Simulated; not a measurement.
# Hf4ScN: a trial structure relaxed, part 3 of 4

The task: take a trial cell of Hf4ScN to zero force and stress.

DFT PBE, scalar-relativistic, plane waves, PAW.

## Step 4: Spin check on a coarse mesh

File input.yaml:

```yaml
crystal:
  lattice:
    - [4.004364517, 0.0, 0.0]
    - [0.0, 4.004364517, 0.0]
    - [0.0, 0.0, 8.0514332549]
  atoms:
    - { symbol: Hf, position: [0.5, 0.0, 0.6778216033] }
    - { symbol: Hf, position: [0.0, 0.5, 0.3221783967] }
    - { symbol: Hf, position: [0.5, 0.0, 0.3221783967] }
    - { symbol: Hf, position: [0.0, 0.5, 0.6778216033] }
    - { symbol: Sc, position: [0.0, 0.0, 0.0], spin: 1.0 }
    - { symbol: "N", position: [0.5, 0.5, 0.5] }
basis:
  ecutwfc: 420
kpoints:
  mp_grid: { grid: [4, 4, 2] }
hamiltonian:
  xc: pbe
scf:
  occupations: { method: gaussian, width: 0.1 }
  lower_state_search: "off"
output:
  forces: true
  stress: true
  eigenvalues: true
  populations: true
magnetization:
  spin_polarized: true
```

The run is started by

```sh
$ dft run input.yaml --threads 1 --pin off --max-ram 2560MiB --backend cpu --events-out ev --progress --plain --runs-dir out
```

What it wrote, shortened:

```text
[...]
SCF converged after 18 iterations
Magnetization: 0.0001 μB (60.0000 up, 60.0000 down)
Absolute magnetization: 0.0001 μB (∫|ρ↑−ρ↓|, with the PAW one-centre terms)
Spin contamination: 0.0000 ħ² per cell (⟨S²⟩ above its minimum at these occupations)
[...]
        0.000000       0.000000       0.143358
  P = ⅓ Tr σ = 0.1333 GPa (1.333 kbar)
--- Band table (eV; the first three rows and the last of 24) ---
[...]
--- Löwdin populations: 6 sites ---
  site symbol       q [e]    m [muB]
     0     Hf     25.8770     0.0000
     1     Hf     25.8770     0.0000
     2     Hf     25.8770     0.0000
     3     Hf     25.8770     0.0000
     4     Sc     10.4862     0.0000
     5      N      5.6399    -0.0000
  spilling = 0.003048 (of n_electrons = 120.000000)
```

Wall time 54 s (1 thread of Intel Xeon at 2.50GHz (Skylake/Cascade Lake), shared host); peak memory 0.55 GiB.

Site by site:

```
atom  Löwdin electrons
 Hf1             25.88
 Hf2             25.88
 Hf3             25.88
 Hf4             25.88
 Sc5             10.49
  N6              5.64
```

The Löwdin counts miss 0.37 of the 120 electrons, which the atomic orbitals do not span, so they are no charges.

The same cell is solved with trial moments on Sc. The largest site moment that stays is 0.00 μB and the cell's total 0.00 μB. The workflow keeps spin only above 0.25 μB on a site, so the next run goes without spin.

(Part 3 of 4 ends here.)
